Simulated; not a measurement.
# LaPt2: from a guess to a relaxed structure, part 2 of 2

Aim: relax a trial structure of LaPt2 and see where it ends.

DFT PBE, scalar-relativistic, plane waves, PAW. The steps go on from the part before.

### Step 4. Final relaxation

The end of the coarse run is made exact in the group found at a tolerance of 0.06 Å and reduced to its primitive cell.

input.yaml

```yaml
crystal:
  lattice:
    - [4.515011636, 0.0, 0.0]
    - [-2.257505818, 3.9101147752, 0.0]
    - [0.0, 0.0, 3.9524090341]
  atoms:
    - { symbol: La, position: [0.0, 0.0, 0.0] }
    - { symbol: Pt, position: [0.6666666667, 0.3333333333, 0.5] }
    - { symbol: Pt, position: [0.3333333333, 0.6666666667, 0.5] }
basis:
  ecutwfc: 420
kpoints:
  mp_grid: { grid: [12, 12, 12] }
hamiltonian:
  xc: pbe
scf:
  occupations: { method: gaussian, width: 0.1 }
output:
  forces: true
  stress: true
  eigenvalues: true
  write_density: true
  write_potential: true
  elf: true
  volumetric_format: npy
relax:
  adjacent_minimum: "off"
  f_tol: 0.01
  max_steps: 80
  cell: { stress_tol: 0.05 }
```

Launch:

```sh
dft run input.yaml --threads 1 --pin off --max-ram 2048MiB --backend cpu --events-out ev --progress --plain --runs-dir out
```

Output (excerpt; [...] marks lines left out):

```text
Warning: RAYON_NUM_THREADS=1 ignored (pool sized by the plan → 1); use --threads N
[...]
Pseudopotentials: kind: paw
Pseudopotential: La, paw, valence charge 11, recommended cutoff 420 eV (normal), La.paw
Pseudopotential: Pt, paw, valence charge 18, recommended cutoff 420 eV (normal), Pt.paw
Functional definition: PBE
[...]
Crystal: 3 atoms, lattice volume = 69.777 Å³
Basis set: ecut = 420 eV, 1351 PW (Γ), exchange–correlation on 64×64×54 points (8 copies of the dense FFT grid, shifted against one another)
Bands: 29, of which v1, the nominal top of the filled ones, is band 24 counted from 1 (23 counted from 0)
Symmetry: 24 space group operations
Space group: P6/mmm (ITA 191), of the structure as read, at distance tolerance 4.1e-5 Å
k-points: 133 of 1728
[...]
SCF iter   1: F=—  HF=-31299.081374 eV  |F-HF|=—  |Δ(HF+E_count)|=         —  Δρ=5.68e-3  dr2=4.69e-2  ethr=1.77e-3  ⟨swp⟩=3.9  Hψ=13754  notcnv=0
[...]
  atom   3  Pt     0.00000000    -0.00000000     0.00000000
[...]
--- Stress (GPa, compression-positive) ---
       -0.008145       0.000000       0.000000
        0.000000      -0.008145       0.000000
        0.000000       0.000000      -0.006494
  P = ⅓ Tr σ = -0.0076 GPa (-0.076 kbar)
--- Band table (eV; the first three rows and the last of 133) ---
[...]
--- Relaxed structure (3 steps of the walk, 3 accepted, 1 SCFs on fresh bases) ---
  F+E_penalty+E_count = -31299.07574196 eV   max|allowed force component| = 2.220e-16 eV/Å   (the final SCF, on the basis selected at the relaxed cell)
  cell:  # Å, volume = 69.9044 Å³
    - [4.50758573769968, 0.0, -3.520286592398014e-34]
    - [-2.25379286884984, 3.903683758584341, -3.7274404155141773e-34]
    - [-1.8489802886976514e-34, -5.546940866092955e-34, 3.972702443507764]
  atoms:
    - { symbol: La, position: [5.04741596616599e-35, 6.156884308782817e-36, 3.6799793008990566e-36] }
    - { symbol: Pt, position: [0.6666666666666666, 0.3333333333333332, 0.4999999999999999] }
    - { symbol: Pt, position: [0.3333333333333332, 0.6666666666666664, 0.4999999999999999] }
```

It took 32 s on 1 thread of Intel Xeon 6975P-C (Granite Rapids), shared host; peak memory 0.55 GiB.

Relaxation path:

| step | energy from step 1 (eV/cell) | largest force component (eV/Å) | pressure (GPa) | volume (Å³) |
| --- | --- | --- | --- | --- |
| 1 | 0.0000 | 0.0000 | -0.01 | 69.78 |
| 2 | -0.0004 | 0.0000 | 0.00 | 69.87 |
| 3 | -0.0004 | 0.0000 | -0.01 | 69.90 |
| 4 | -0.0004 | 0.0000 | -0.01 | 69.90 |

Step 1 is the start. Step 4 repeats the geometry before it on a plane-wave basis chosen anew for that cell, so its energy need not be comparable with the rows above.

|  | before | after | change |
| --- | --- | --- | --- |
| a (Å) | 4.515 | 4.508 | -0.2 % |
| b (Å) | 4.515 | 4.508 | -0.2 % |
| c (Å) | 3.952 | 3.973 | +0.5 % |
| volume (Å³/atom) | 23.26 | 23.30 | +0.2 % |
| shortest distance (Å) | 2.607 | 2.602 | -0.2 % |
| space group (0.01 Å) | P6/mmm | P6/mmm | same |

The run keeps the 24 symmetry operations of the start, so it could not have lowered the symmetry.

Density in a lattice plane of the grid's cell (edges 4.51 and 4.51 Å, at 0.500 of the third edge), which holds Pt.

Values in e/Å³, 12 rows by 12 columns:
```
 0.07  0.09  0.15  0.27  0.54  0.89  0.89  0.53  0.27  0.15  0.09  0.07
 0.10  0.15  0.29  0.89  2.83  4.17  2.72  0.85  0.29  0.15  0.10  0.09
 0.17  0.27  0.89  4.35  8.80  8.74  4.20  0.88  0.27  0.17  0.15  0.15
 0.28  0.54  2.83  8.80 11.72  8.74  2.90  0.57  0.29  0.27  0.29  0.27
 0.43  0.89  4.17  8.74  8.74  4.34  1.05  0.46  0.57  0.88  0.85  0.53
 0.51  0.89  2.72  4.20  2.90  1.05  0.56  1.05  2.90  4.20  2.72  0.89
 0.43  0.53  0.85  0.88  0.57  0.46  1.05  4.34  8.74  8.74  4.17  0.89
 0.28  0.27  0.29  0.27  0.29  0.57  2.90  8.74 11.72  8.80  2.83  0.54
 0.17  0.15  0.15  0.17  0.27  0.88  4.20  8.74  8.80  4.35  0.89  0.27
 0.10  0.09  0.10  0.15  0.29  0.85  2.72  4.17  2.83  0.89  0.29  0.15
 0.07  0.07  0.09  0.15  0.27  0.53  0.89  0.89  0.54  0.27  0.15  0.09
 0.06  0.07  0.10  0.17  0.28  0.43  0.51  0.43  0.28  0.17  0.10  0.07
```
Columns run along the first of these edges and rows up along the second, over one cell in 12 and 12 even steps from the bottom left corner. Atoms in the plane (fractional): Pt at (0.67, 0.33), Pt at (0.33, 0.67).

ELF in the same plane.

Ten even steps from ' ' (0.05) to '@' (0.69):
```
    ..::--======----------------====----::..    
  ..::------------==========------==----::..    
::::----------==++**####**++==----------::......
----==----==++##%%@@@@%%##++==----====----::::--
====----==**%%@@@@@@@@@@%%**==----======------==
====--==++%%@@@@@@@@@@@@##++----================
==----++##@@@@@@@@@@@@%%**==--======----------==
==--==++%%@@@@@@@@@@%%**==----==----------------
==--==**##%%@@@@@@%%**==--------==++++++++==----
==--==++**##%%##**++==------==++**##%%##**++==--
==----==++++++++==--------==**%%@@@@@@%%##**==--
==----------------==----==**%%@@@@@@@@@@%%++==--
====----------======--==**%%@@@@@@@@@@@@##++----
==================----++##@@@@@@@@@@@@%%++==--==
====------======----==**%%@@@@@@@@@@%%**==----==
----::::----====----==++##%%@@@@%%##++==----==--
::......::----------==++**####**++==----------::
      ..::----==------==========------------::..
      ..::----====----------------======--::..  
      ..::--==========================--::..    
```
Columns run along the first of these edges and rows up along the second, over one cell in 24 and 20 even steps from the bottom left corner. Atoms in the plane (fractional): Pt at (0.67, 0.33), Pt at (0.33, 0.67).

Both are smooth fields of the valence electrons: close to the nuclei they are not physical.

### Step 5. Changed: hubbard.sites [{species: La, l: f, u_eff: 2.0}], hubbard.double_counting amf, preconditioner none

input.yaml

```yaml
crystal:
  lattice:
    - [4.5075857377, 0.0, 0.0]
    - [-2.2537928688, 3.9036837586, 0.0]
    - [0.0, 0.0, 3.9727024435]
  atoms:
    - { symbol: La, position: [0.0, 0.0, 0.0] }
    - { symbol: Pt, position: [0.6666666667, 0.3333333333, 0.5] }
    - { symbol: Pt, position: [0.3333333333, 0.6666666667, 0.5] }
basis:
  ecutwfc: 420
kpoints:
  mp_grid: { grid: [12, 12, 12] }
hamiltonian:
  xc: pbe
  hubbard: { sites: [{ species: La, l: f, u_eff: 2.0 }], double_counting: amf }
scf:
  occupations: { method: gaussian, width: 0.1 }
  mixing: { preconditioner: none }
output:
  forces: true
  eigenvalues: true
  stress: true
```

Launch:

```sh
dft run input.yaml --threads 1 --pin off --max-ram 2048MiB --backend cpu --events-out ev --progress --plain --runs-dir out
```

Output (excerpt; [...] marks lines left out):

```text
Warning: RAYON_NUM_THREADS=1 ignored (pool sized by the plan → 1); use --threads N
La: projections on atomic orbitals take those of the free atom [Kr 4d10] 4f0 5s2 5p6 5d1 6s2, of charge +0.00 (hamiltonian.pseudopotentials.projection_atoms); the dataset's partial waves leave at most 1.9e-5 of an orbital's norm unspanned inside its sphere
Pt: projections on atomic orbitals take those of the free atom [Kr 4d10 4f14] 5s2 5p6 5d9 6s1, of charge +0.00 (hamiltonian.pseudopotentials.projection_atoms); the dataset's partial waves leave at most 9.1e-5 of an orbital's norm unspanned inside its sphere
[...]
[... 4 set-up lines as earlier in the session ...]
[...]
Crystal: 3 atoms, lattice volume = 69.904 Å³
[...]
SCF iter  14: F=-31299.075988 eV  HF=-31299.075988 eV  |F-HF|=7.69e-9  |Δ(HF+E_count)|=   3.45e-6  Δρ=4.13e-6  dr2=8.94e-9  ethr=2.13e-10  ⟨swp⟩=12.7  Hψ=34047  notcnv=0
[...]
SCF converged after 14 iterations
Free energy (F): -31299.075988 eV
[...]
E sigma→0 (E₀):  -31299.065222 eV
Entropy (-TS):   -0.021532 eV (-7.177 meV/atom)
Fermi energy:    15.791464 eV
[...]
DFT+U double counting: amf (around mean field; hamiltonian.hubbard.double_counting)
--- Forces (eV/Å), atoms counted from 1 ---
  atom   1  La     0.00000000     0.00000000     0.00000000
  atom   2  Pt     0.00000000    -0.00000000     0.00000000
  atom   3  Pt    -0.00000000     0.00000000     0.00000000
[...]
--- Stress (GPa, compression-positive) ---
       -0.008596       0.000000       0.000000
       -0.000000      -0.008596       0.000000
        0.000000       0.000000      -0.007444
  P = ⅓ Tr σ = -0.0082 GPa (-0.082 kbar)
--- Band table (eV; the first three rows and the last of 133) ---
[...]
Occupation matrices written to <dir>
```

It took 19 s on 1 thread of Intel Xeon 6975P-C (Granite Rapids), shared host; peak memory 0.76 GiB.

```csv
run,ending,energy change,pressure (GPa),gap (eV),force (eV/Å),cycles,time
step 4,converged,0,0.0,0.00,0.00,-,32 s
variant,converged,-0.1 meV/atom (U changed: no physical gain or loss),0.0,0.00,0.00,14,19 s
```

Changing the Hubbard U and mixing leaves the energy as it was (-0.1 meV/atom).

### Step 6. Summary of results

This closing draws on all 2 parts. Changes of volume or cell count from the first structure of part 1.

| quantity | value |
| --- | --- |
| symmetry at the end (tolerance 0.05 Å) | space group P6/mmm (No. 191) |
| conventional cell | a = 4.508 Å, b = 4.508 Å, c = 3.973 Å, α = 90.00°, β = 90.00°, γ = 120.00° |
| volume | 23.30 Å³/atom |
| energy over the elements | -0.98 eV/atom |
| gap on the mesh | none (metal) |

The symmetry goes from space group P-3m1 (No. 164) to space group P6/mmm (No. 191), and the volume per atom grows by 0.9 % from the first guess. A negative formation energy is needed for stability but isn't enough; other structures and compounds were not set against it here. No finished test with a distortion of lower symmetry is shown, so the end may be a saddle point. The runs treat La, Pt without spin-orbit coupling.
